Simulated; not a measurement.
# CoSn2: straining the crystal, a stretch of c alone, part 2 of 2

Aim: apply a stretch of c alone to CoSn2 from -2 to +2 %, where the rest of the cell is held and the atoms relax, and follow energy, stress and any gap.

DFT PBE, scalar-relativistic, plane waves, PAW. The steps go on from the part before.

### Step 3. The cell strained by +2.0 %

File input.yaml:

```yaml
crystal:
  lattice:
    - [6.3805388612, 0.0, 0.0]
    - [0.0, 6.3805388612, 0.0]
    - [0.0, 0.0, 5.5918045176]
  atoms:
    - { symbol: Co, position: [0.0, 0.0, 0.25] }
    - { symbol: Co, position: [0.0, 0.0, 0.75] }
    - { symbol: Co, position: [0.5, 0.5, 0.75] }
    - { symbol: Co, position: [0.5, 0.5, 0.25] }
    - { symbol: Sn, position: [0.1661601448, 0.6661601448, 0.0] }
    - { symbol: Sn, position: [0.3338398552, 0.1661601448, 0.0] }
    - { symbol: Sn, position: [0.3338398552, 0.8338398552, 0.5] }
    - { symbol: Sn, position: [0.1661601448, 0.3338398552, 0.5] }
    - { symbol: Sn, position: [0.6661601448, 0.1661601448, 0.5] }
    - { symbol: Sn, position: [0.8338398552, 0.6661601448, 0.5] }
    - { symbol: Sn, position: [0.8338398552, 0.3338398552, 0.0] }
    - { symbol: Sn, position: [0.6661601448, 0.8338398552, 0.0] }
basis:
  ecutwfc: 420
kpoints:
  mp_grid: { grid: [6, 6, 8] }
hamiltonian:
  xc: pbe
scf:
  occupations: { method: gaussian, width: 0.1 }
output:
  forces: true
  stress: true
  eigenvalues: true
relax:
  adjacent_minimum: "off"
  f_tol: 0.008
  max_steps: 40
```

The run is started by

```bash
> dft run input.yaml --threads 1 --pin off --max-ram 2560MiB --backend cpu --events-out ev --progress --plain --runs-dir out
```

Standard output (excerpt; [...] marks lines left out):

```text
Warning: output.stress: scf.convergence.dr2_threshold = 6.4e-8 eV (the default of a walk held to its f_tol) is looser than the 1.2e-9 eV advised for a printed stress (1e-10 eV for each atom of the cell: 12). What an SCF threshold leaves in a stress goes as its square root, and in the free [...]
Warning: RAYON_NUM_THREADS=1 ignored (pool sized by the plan → 1); use --threads N
[...]
Pseudopotentials: kind: paw
Pseudopotential: Co, paw, valence charge 17, recommended cutoff 420 eV (normal), Co.paw
Pseudopotential: Sn, paw, valence charge 14, recommended cutoff 420 eV (normal), Sn.paw
Functional definition: PBE
[...]
Crystal: 12 atoms, lattice volume = 227.649 Å³
Basis set: ecut = 420 eV, 4447 PW (Γ), exchange–correlation on 90×90×80 points (8 copies of the dense FFT grid, shifted against one another)
Bands: 108, of which v1, the nominal top of the filled ones, is band 90 counted from 1 (89 counted from 0)
Symmetry: 32 space group operations
Space group: I4/mcm (ITA 140), of the structure as read, at distance tolerance 6.1e-5 Å
[...]
--- Relaxed structure (3 steps of the walk, 2 accepted, 0 SCFs on fresh bases) ---
  F+E_penalty+E_count = -68698.76708512 eV   max|allowed force component| = 4.146e-4 eV/Å
  atoms:
    - { symbol: Co, position: [2.265643902645963e-20, -3.398465853968944e-20, 0.25000000000000006] }
    - { symbol: Co, position: [2.265643902645963e-20, -3.398465853968944e-20, 0.7500000000000001] }
    - { symbol: Co, position: [0.5, 0.5, 0.7500000000000001] }
    - { symbol: Co, position: [0.5, 0.5, 0.25000000000000006] }
    - { symbol: Sn, position: [0.16684236278349232, 0.6668423627834923, 1.1054629932194498e-35] }
    - { symbol: Sn, position: [0.33315763721650765, 0.16684236278349232, -2.9374371625100994e-36] }
    - { symbol: Sn, position: [0.33315763721650765, 0.8331576372165078, 0.5000000000000001] }
    - { symbol: Sn, position: [0.16684236278349232, 0.33315763721650765, 0.5000000000000001] }
    - { symbol: Sn, position: [0.6668423627834923, 0.16684236278349232, 0.5000000000000001] }
    - { symbol: Sn, position: [0.8331576372165078, 0.6668423627834923, 0.5000000000000001] }
    - { symbol: Sn, position: [0.8331576372165078, 0.33315763721650765, 9.978317078755682e-36] }
    - { symbol: Sn, position: [0.6668423627834923, 0.8331576372165078, -1.585319140377588e-35] }
```

It took 3.6 min on 1 thread of Arm Neoverse V2, shared host; peak memory 1.1 GiB.

The steps of the relaxation:

```csv
step,E - E(step 1) (eV/cell),largest force component (eV/Å)
1,0.0000,0.0378
2,0.0090,0.1007
3,-0.0013,0.0004
```

Step 1 is the start. Step 2 was tried and not accepted.

### Step 4. All strains together

| strain (%) | ΔE (meV/atom) | a (Å) | b (Å) | c (Å) | σxx | σyy | σzz |
| --- | --- | --- | --- | --- | --- | --- | --- |
| -2.0 | 4.8 | 6.381 | 6.381 | 5.373 | 1.11 | 1.11 | 4.19 |
| +0.0 | 0.0 | 6.381 | 6.381 | 5.482 | -0.09 | -0.09 | 0.13 |
| +2.0 | 3.9 | 6.381 | 6.381 | 5.592 | -1.15 | -1.15 | -3.24 |

ΔE is over the unstrained cell. Stress in GPa, positive in compression, on the Cartesian axes of the input. 

### Step 5. What came out

The summary covers parts 1 to 2.

| quantity | value |
| --- | --- |
| largest energy cost | 4.8 meV/atom at -2.0 % |
| (1/V) d²E/dε², innermost pair | 187 GPa |

The pair at ±2.0 % gives a curvature of 187 GPa, a rough value of the elastic constant along c at held a and b; so few points cannot test it. On this cell's mesh the unstrained reference holds a stress of up to 0.13 GPa. The final runs have no spin polarisation, so no magnetic state was tried and one may lie lower.
